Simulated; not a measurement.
# SiP2: further runs on a relaxed guess, part 3 of 3

The task, for SiP2: compute bands, density of states and charges, tighten the relaxation, test it by its phonons and repeat the electronic structure at other levels of theory.

DFT PBE, scalar-relativistic, plane waves, PAW. The steps go on from the part before.

**7. Level of theory: r2SCAN**

The input, input.yaml:

```yaml
crystal:
  lattice:
    - [5.7431880901, 0.0, 0.0]
    - [0.0, 5.7431880901, 0.0]
    - [0.0, 0.0, 5.7431880901]
  atoms:
    - { symbol: Si, position: [0.0, 0.0, 0.0] }
    - { symbol: Si, position: [0.5, 0.0, 0.5] }
    - { symbol: Si, position: [0.5, 0.5, 0.0] }
    - { symbol: Si, position: [0.0, 0.5, 0.5] }
    - { symbol: P, position: [0.3908670704, 0.3908670704, 0.3908670704] }
    - { symbol: P, position: [0.1091329296, 0.6091329296, 0.8908670704] }
    - { symbol: P, position: [0.8908670704, 0.1091329296, 0.6091329296] }
    - { symbol: P, position: [0.6091329296, 0.8908670704, 0.1091329296] }
    - { symbol: P, position: [0.6091329296, 0.6091329296, 0.6091329296] }
    - { symbol: P, position: [0.8908670704, 0.3908670704, 0.1091329296] }
    - { symbol: P, position: [0.1091329296, 0.8908670704, 0.3908670704] }
    - { symbol: P, position: [0.3908670704, 0.1091329296, 0.8908670704] }
basis:
  ecutwfc: 500
kpoints:
  mp_grid: { grid: [8, 8, 8] }
  band_path:
    path:
      - [[0.0, 0.0, 0.0], [0.0, 0.5, 0.0], [0.5, 0.5, 0.0], [0.0, 0.0, 0.0], [0.5, 0.5, 0.5], [0.0, 0.5, 0.0]]
      - [[0.5, 0.5, 0.5], [0.5, 0.5, 0.0], [0.5, 0.0, 0.0]]
    npoints: 10
hamiltonian:
  xc: r2scan
scf:
  occupations: { method: gaussian, width: 0.1 }
  n_extra_bands: 30
output:
  forces: true
  stress: true
  eigenvalues: true
  populations: true
  dos: { projected: true, de: 0.02, nscf_kmesh: { grid: [10, 10, 10] } }
  bader: false
  write_density: true
  write_potential: true
  elf: true
  volumetric_format: npy
```

Run with:

```
$ dft run input.yaml --threads 1 --pin off --max-ram 2560MiB --backend cpu --events-out ev --progress --plain --runs-dir out
```

The log of the run:

```text
Warning: RAYON_NUM_THREADS=1 ignored (pool sized by the plan → 1); use --threads N
scf.n_extra_bands = 30 over 28 filled bands (N_el = 56.0): the run solves 58 bands
Engine: dft, x86_64-unknown-linux-gnu
Pseudopotentials: kind: paw
Pseudopotential: Si, paw, valence charge 4, recommended cutoff 500 eV (meta_gga), Si.paw
Pseudopotential: P, paw, valence charge 5, recommended cutoff 500 eV (meta_gga), P.paw
Functional definition: r2SCAN
  parameter k0 = 0.174
  parameter k1 = 0.065
  parameter a1 = 4.9479
  exchange = r2scan_x(k0 = k0, k1 = k1, a1 = a1)
  correlation = r2scan_c
Crystal: 12 atoms, lattice volume = 189.435 Å³
Basis set: ecut = 500 eV, 4801 PW (Γ), exchange–correlation on 180×180×180 points (64 copies of the dense FFT grid, shifted against one another)
Bands: 58, of which v1, the nominal top of the filled ones, is band 28 counted from 1 (27 counted from 0)
Symmetry: 24 space group operations
Space group: Pa-3 (ITA 205), of the structure as read, at distance tolerance 5.7e-5 Å
k-points: 45 of 512
Non-local potential: Si, projectors of the file, l = 0: 2, l = 1: 2, l = 2: 2
Non-local potential: P, projectors of the file, l = 0: 2, l = 1: 2, l = 2: 2
PAW form: soft (Blöchl's): semilocal exchange-correlation on the pseudo side does not see the compensation charge
PAW frozen core: Si, regenerated for the run's functional (the file was generated under x = pbe(κ = 0.804, μ = 0.2195149727645171), c = pbe(β = 0.06672455060314922))
PAW frozen core: P, regenerated for the run's functional (the file was generated under x = pbe(κ = 0.804, μ = 0.2195149727645171), c = pbe(β = 0.06672455060314922))
PAW one-centre angular grid: Si, 302 points (default); XC on 160 Gauss nodes
PAW one-centre angular grid: P, 302 points (default); XC on 160 Gauss nodes
Initial density: superposition of atomic densities (neutral atoms: chi_scale 0, normalization atom), corrected by the library's trained network
Initial wavefunctions: pseudopotential atomic-orbital guess
Functional: x = r2scan, c = r2scan; τ floored in thin density (d = 2e-4 eV/Å³)
SCF iter   1: F=—  HF=-8631.121402 eV  |F-HF|=—  |Δ(HF+E_count)|=         —  Δρ=5.02e-3  dr2=3.31e-2  dr2_τ=9.03e-2  ethr=1.77e-3  ⟨swp⟩=7.8  Hψ=15212  notcnv=0  defer=357
preconditioner: auto → Kerker (q_TF=auto, 2.227 Å⁻¹)  [metal: Δε(μ)=0.051 eV  Ē_g=12.459 eV  σ=0.100 eV  W_gap=0.27  n_scr=32 (ndim 8)  ℏωp=20.2 eV  f_vac=0.000  D(μ)=1.66/eV (n_scr^D=6)]
SCF iter   2: F=—  HF=-8631.309420 eV  |F-HF|=—  |Δ(HF+E_count)|=   1.88e-1  Δρ=3.42e-3  dr2=1.54e-2  dr2_τ=1.88e-4  ethr=5.91e-5  ⟨swp⟩=2.0  Hψ=4571  notcnv=0  defer=1054
SCF iter   3: F=—  HF=-8631.307368 eV  |F-HF|=—  |Δ(HF+E_count)|=   2.05e-3  Δρ=3.77e-4  dr2=2.88e-4  dr2_τ=5.10e-5  ethr=2.75e-5  ⟨swp⟩=2.3  Hψ=2821  notcnv=0  defer=1054
SCF iter   4: F=—  HF=-8631.307633 eV  |F-HF|=—  |Δ(HF+E_count)|=   2.65e-4  Δρ=1.84e-4  dr2=6.69e-5  dr2_τ=6.58e-6  ethr=5.14e-7  ⟨swp⟩=2.0  Hψ=2635  notcnv=0  defer=1054
SCF iter   5: F=—  HF=-8631.307648 eV  |F-HF|=—  |Δ(HF+E_count)|=   1.50e-5  Δρ=3.51e-5  dr2=2.26e-6  dr2_τ=8.30e-8  ethr=1.20e-7  ⟨swp⟩=2.0  Hψ=2684  notcnv=0  defer=1054
SCF iter   6: F=—  HF=-8631.307650 eV  |F-HF|=—  |Δ(HF+E_count)|=   1.42e-6  Δρ=7.51e-6  dr2=1.05e-7  dr2_τ=1.72e-9  ethr=4.04e-9  ⟨swp⟩=2.1  Hψ=2750  notcnv=0  defer=1054
SCF iter   7: F=-8631.307650 eV  HF=-8631.307650 eV  |F-HF|=8.37e-10  |Δ(HF+E_count)|=   9.40e-8  Δρ=9.68e-7  dr2=1.55e-9  dr2_τ=1.37e-10  ethr=1.79e-10  ⟨swp⟩=18.7  Hψ=22580  notcnv=0
SCF 1 converged in 7 iterations: F = -8631.307650 eV  dr2 = 1.55e-9
NSCF: frozen V_eff on 72 k-points
NSCF: frozen V_eff on 76 k-points
SCF converged after 7 iterations
Free energy (F): -8631.307650 eV
Harris-Foulkes:  -8631.307650 eV  (|F-HF|=8.37e-10)
Internal energy: -8631.299363 eV  (E = F + TS)
E sigma→0 (E₀):  -8631.303506 eV
Entropy (-TS):   -0.008286 eV (-0.691 meV/atom)
Fermi energy:    9.526187 eV
--- Per-component energies (eV) ---
  E_band       = 164.011522
  E_kinetic    = 741.010284
  E_local      = -337.009339  (includes V_loc(G=0)·N_el)
  E_nonlocal   = 357.518573
  E_hartree    = 87.201446
  E_xc         = -681.029068
  E_vxc        = -732.145864  (∫ρ·V_xc dr)
  E_paw        = -6683.120878  (= ΣΔE_a)
  E_vpaw       = -71.875598  (= ΣTr[D̂ρ^β])
  E_aug_tail   = 0.000020  (compensation charges beyond the density's cutoff)
  E_vtau       = 32.110085  (kinetic-family band-sum trace: ∫τ·v_τ [+ j·A + Jᵃ·Aᵃ] dr)
  E_ewald      = -2114.837933
  E_core_change = -1.032469  (= ΣΔE_core)
  E_smearing   = -0.008286  (= −TS)
  E_closure    = -0.000000  (closes the sum)
  Σ components = -8631.307650   (vs F -8631.307650, Δ=0.00e0)
--- Forces (eV/Å), atoms counted from 1 ---
  atom   1  Si     0.00000000    -0.00000000    -0.00000000
  atom   2  Si     0.00000000     0.00000000     0.00000000
  atom   3  Si     0.00000000     0.00000000     0.00000000
  atom   4  Si     0.00000000     0.00000000    -0.00000000
  atom   5  P      0.10543872     0.10543872     0.10543872
  atom   6  P     -0.10543872    -0.10543872     0.10543872
  atom   7  P      0.10543872    -0.10543872    -0.10543872
  atom   8  P     -0.10543872     0.10543872    -0.10543872
  atom   9  P     -0.10543872    -0.10543872    -0.10543872
  atom  10  P      0.10543872     0.10543872    -0.10543872
  atom  11  P     -0.10543872     0.10543872     0.10543872
  atom  12  P      0.10543872    -0.10543872     0.10543872
  max |Σ_I F_I| component: 1.25e-16 eV/Å
--- Stress (GPa, compression-positive) ---
       -1.329773       0.000000       0.000000
        0.000000      -1.329773       0.000000
        0.000000       0.000000      -1.329773
  P = ⅓ Tr σ = -1.3298 GPa (-13.298 kbar)
--- Band table (eV; the first three rows and the last of 45) ---
  k-point 0: bands = ["-6.4478", "-3.4597", "-3.4597", "-3.4597", "-1.3297", "-1.3297", "-1.3297", "0.4337", "0.9864", "0.9864", "0.9864", "3.0158", "3.0158", "3.0158", "3.5507", "3.5507", "3.9289", "4.8591", "4.8591", "4.8591", "5.9680", "5.9680", "5.9680", "8.4833", "8.4833", "8.4833", "9.6920", "9.6920", "11.3784", "11.5692", "12.6586", "12.6586", "12.6586", "14.5423", "14.5423", "14.5423", "14.6001", "14.6001", "14.6001", "14.6777", "14.6777", "14.6777", "15.4114", "15.4114", "15.6201", "15.6201", "15.6201", "15.6272", "18.0028", "18.0028", "18.0028", "18.1821", "18.1821", "18.1821", "18.3690", "18.3690", "18.3690", "18.8928"]
  k-point 1: bands = ["-6.3834", "-3.7384", "-3.4222", "-3.4197", "-1.3246", "-1.2840", "-1.1159", "0.0605", "0.7747", "1.1224", "1.1272", "2.8291", "3.0009", "3.3362", "3.3709", "3.7268", "3.8292", "4.8692", "5.1993", "5.2271", "5.7450", "5.8823", "6.2580", "8.3289", "8.6252", "8.7244", "9.0240", "9.7085", "11.3730", "11.6148", "12.7029", "12.7144", "13.3154", "13.3286", "13.3925", "14.0280", "14.2646", "14.5095", "14.6134", "14.6523", "14.9560", "15.2903", "15.3166", "15.3896", "15.5448", "15.9362", "15.9917", "16.6871", "16.8550", "17.5114", "17.5563", "17.7707", "17.9756", "18.0533", "18.4906", "18.7008", "19.1167", "19.1298"]
  k-point 2: bands = ["-6.1914", "-4.3097", "-3.3212", "-3.3131", "-1.3288", "-1.1537", "-0.7937", "-0.5132", "0.4589", "1.0641", "1.4691", "2.7125", "2.7747", "3.2182", "3.5878", "3.8218", "4.5632", "5.0114", "5.2131", "5.7674", "5.8209", "6.0624", "6.5930", "7.9238", "8.0379", "8.7197", "9.2037", "9.7416", "11.3800", "11.7494", "12.3479", "12.4877", "12.8379", "12.8765", "13.3460", "13.3575", "13.4226", "14.3673", "14.4064", "14.8060", "14.9422", "14.9571", "15.3933", "15.6833", "15.6854", "15.7344", "15.8694", "16.6324", "16.9377", "17.1292", "17.2549", "17.7824", "18.1815", "18.4821", "18.6611", "18.7788", "18.8012", "19.4177"]
  k-point 44: bands = ["-4.0074", "-4.0074", "-4.0074", "-4.0074", "-2.6770", "-2.6770", "-2.6770", "-2.6770", "3.7235", "3.7235", "3.7235", "3.7235", "4.6725", "4.6725", "4.6725", "4.6725", "5.6554", "5.6554", "5.6554", "5.6554", "6.1135", "6.1135", "6.1135", "6.1135", "7.1874", "7.1874", "7.1874", "7.1874", "9.1498", "9.1498", "9.1498", "9.1498", "14.0780", "14.0780", "14.0780", "14.0780", "14.4454", "14.4454", "14.4454", "14.4454", "14.6810", "14.6810", "14.6810", "14.6810", "16.0204", "16.0204", "16.0204", "16.0204", "16.8920", "16.8920", "16.8920", "16.8920", "18.3158", "18.3158", "18.3158", "18.3158", "22.1802", "22.1802"]
--- Löwdin populations: 12 sites ---
  site symbol       q [e]
     0     Si      3.7190
     1     Si      3.7190
     2     Si      3.7190
     3     Si      3.7190
     4      P      5.0337
     5      P      5.0337
     6      P      5.0337
     7      P      5.0337
     8      P      5.0337
     9      P      5.0337
    10      P      5.0337
    11      P      5.0337
  spilling = 0.015252 (of n_electrons = 56.000000)
```

Run time: 75 s. Hardware: 1 thread of Intel Xeon 6975P-C (Granite Rapids), shared host; peak memory 1.2 GiB.

By site:

```csv
atom,Löwdin electrons
Si1,3.72
Si2,3.72
Si3,3.72
Si4,3.72
P5,5.03
P6,5.03
P7,5.03
P8,5.03
P9,5.03
P10,5.03
P11,5.03
P12,5.03
```

The Löwdin counts miss 0.85 of the 56 electrons, which the atomic orbitals do not span, so they are no charges.

From bands.tsv, the levels nearest the Fermi level at the path's corners, in eV from the Fermi level:

```tsv
point	band 25	band 26	band 27	band 28	band 29	band 30	band 31	band 32
Γ	-1.04	-1.04	0.17	0.17	1.85	2.04	3.13	3.13
X	-1.91	-1.91	0.21	0.21	1.66	1.66	2.44	2.44
M	-1.57	-1.57	-1.57	-1.57	1.46	1.46	1.46	1.46
Γ	-1.04	-1.04	0.17	0.17	1.85	2.04	3.13	3.13
R	-2.34	-2.34	-2.34	-2.34	-0.38	-0.38	-0.38	-0.38
X	-1.91	-1.91	0.21	0.21	1.66	1.66	2.44	2.44
R	-2.34	-2.34	-2.34	-2.34	-0.38	-0.38	-0.38	-0.38
M	-1.57	-1.57	-1.57	-1.57	1.46	1.46	1.46	1.46
X1	-1.91	-1.91	0.21	0.21	1.66	1.66	2.44	2.44
```

Counts of states by energy window (eV from the Fermi level), total and by projection:

```
from  to  total  Si 3s  Si 3p  P 3s  P 3p
  -8  -7   4.16   0.66   0.67  0.81  1.98
  -7  -6   2.88   0.14   0.70  0.33  1.69
  -6  -5   5.01   0.22   1.30  0.35  3.08
  -5  -4   5.43   0.17   1.55  0.32  3.32
  -4  -3   5.95   0.09   1.71  0.35  3.69
  -3  -2   5.07   0.10   0.74  0.47  3.62
  -2  -1   6.09   0.14   0.49  0.30  4.94
  -1   0   2.28   0.06   0.12  0.06  1.92
   0   1   1.09   0.33   0.07  0.02  0.54
   1   2   4.52   0.95   0.44  0.40  1.96
   2   3   5.42   0.48   0.84  0.61  2.22
   3   4   6.42   0.36   1.48  0.60  2.13
   4   5   7.80   0.25   1.93  0.55  2.54
   5   6   7.06   0.18   1.82  0.50  2.34
```

A further 19 or so states lie below the table's range.

Density in a lattice plane of the grid's cell (edges 5.74 and 5.74 Å, at 0.000 of the third edge), which holds Si.

Values in e/Å³, 12 rows by 12 columns:
```
0.24 0.33 0.41 0.53 0.64 0.68 0.68 0.39 0.22 0.19 0.28 0.34
0.40 0.27 0.25 0.39 0.60 0.65 0.49 0.21 0.10 0.12 0.25 0.42
0.39 0.18 0.12 0.20 0.40 0.54 0.39 0.18 0.12 0.20 0.40 0.54
0.50 0.22 0.10 0.12 0.26 0.43 0.40 0.27 0.25 0.40 0.60 0.65
0.69 0.39 0.22 0.19 0.28 0.35 0.25 0.34 0.42 0.53 0.64 0.68
0.82 0.68 0.49 0.39 0.40 0.25 0.05 0.25 0.40 0.39 0.49 0.68
0.69 0.68 0.64 0.53 0.42 0.34 0.25 0.35 0.28 0.19 0.22 0.39
0.50 0.65 0.60 0.40 0.25 0.27 0.40 0.43 0.26 0.12 0.10 0.22
0.39 0.54 0.40 0.20 0.12 0.18 0.39 0.54 0.40 0.20 0.12 0.18
0.40 0.42 0.25 0.12 0.10 0.21 0.49 0.65 0.60 0.39 0.25 0.27
0.24 0.34 0.28 0.19 0.22 0.39 0.68 0.68 0.64 0.53 0.41 0.33
0.04 0.24 0.40 0.39 0.50 0.69 0.82 0.69 0.50 0.39 0.40 0.24
```
Columns run along the first of these edges and rows up along the second, over one cell in 12 and 12 even steps from the bottom left corner. Atoms in the plane (fractional): Si at (0.00, 0.00), Si at (0.50, 0.50).

ELF in the same plane.

Ten even steps from '0' (0.07) to '9' (0.90):
```
213789997689998655556522
434689997457876422234665
754467887667764100025788
863225788898752000147899
852001478999852002478999
853000147899863235788898
764100025788754467887667
876422234665434789997567
998655556521113789997789
998778888622422688887789
998779998731112565555689
876579998743456643222467
776678876445788752000146
889888753236899874100035
899987420025899987410025
899874100025789888752236
788752000146776678876445
456643222467875479998643
222565555689998679998731
632688887789998778888623
```
Columns run along the first of these edges and rows up along the second, over one cell in 24 and 20 even steps from the bottom left corner. Atoms in the plane (fractional): Si at (0.00, 0.00), Si at (0.50, 0.50).

Both are smooth fields of the valence electrons: close to the nuclei they are not physical.

The highest ELF values outside the cores: 0.93 on the P–Si line, 1.0 Å from P; 0.90 on the P–P line, 1.0 Å from P.

**8. Comparison of the levels of theory**

```csv
level,gap (eV),pressure (GPa),CPU time,against the first
PBE,0.00,0.0,44 s,× 1
r2SCAN,0.00,-1.3,75 s,× 1.7
```

All at the geometry relaxed with the first.

**9. What came out**

The summary covers parts 1 to 3.

| quantity | value |
| --- | --- |
| gap | none (metal) |
| states at the Fermi level | 1.64 per eV per cell |
| optical modes at Γ | 168 to 466 cm⁻¹ |
| gap (r2SCAN) | none (metal) |
| states at the Fermi level (r2SCAN) | 1.22 per eV per cell |

**Reading.** It comes out metallic. Of the projected weight within 0.25 eV of the Fermi level, the largest part is P 3p (79 %). No zone-centre mode is imaginary. That tests stability at Γ alone. All levels find a metal. At this fixed cell r2SCAN gives -1.3 GPa, so it would relax to a smaller volume. For a metal these values are sensitive to the k mesh. Measured lattice constant a of SiP2: 5.704 Å (powder; “Linear and quadratic magnetoresistance in the semimetal SiP2”, 2020, arxiv:2002.05258). This calculation gives 5.744 Å (+0.7 %). That is the cell relaxed with PBE. The calculation is for a static lattice.
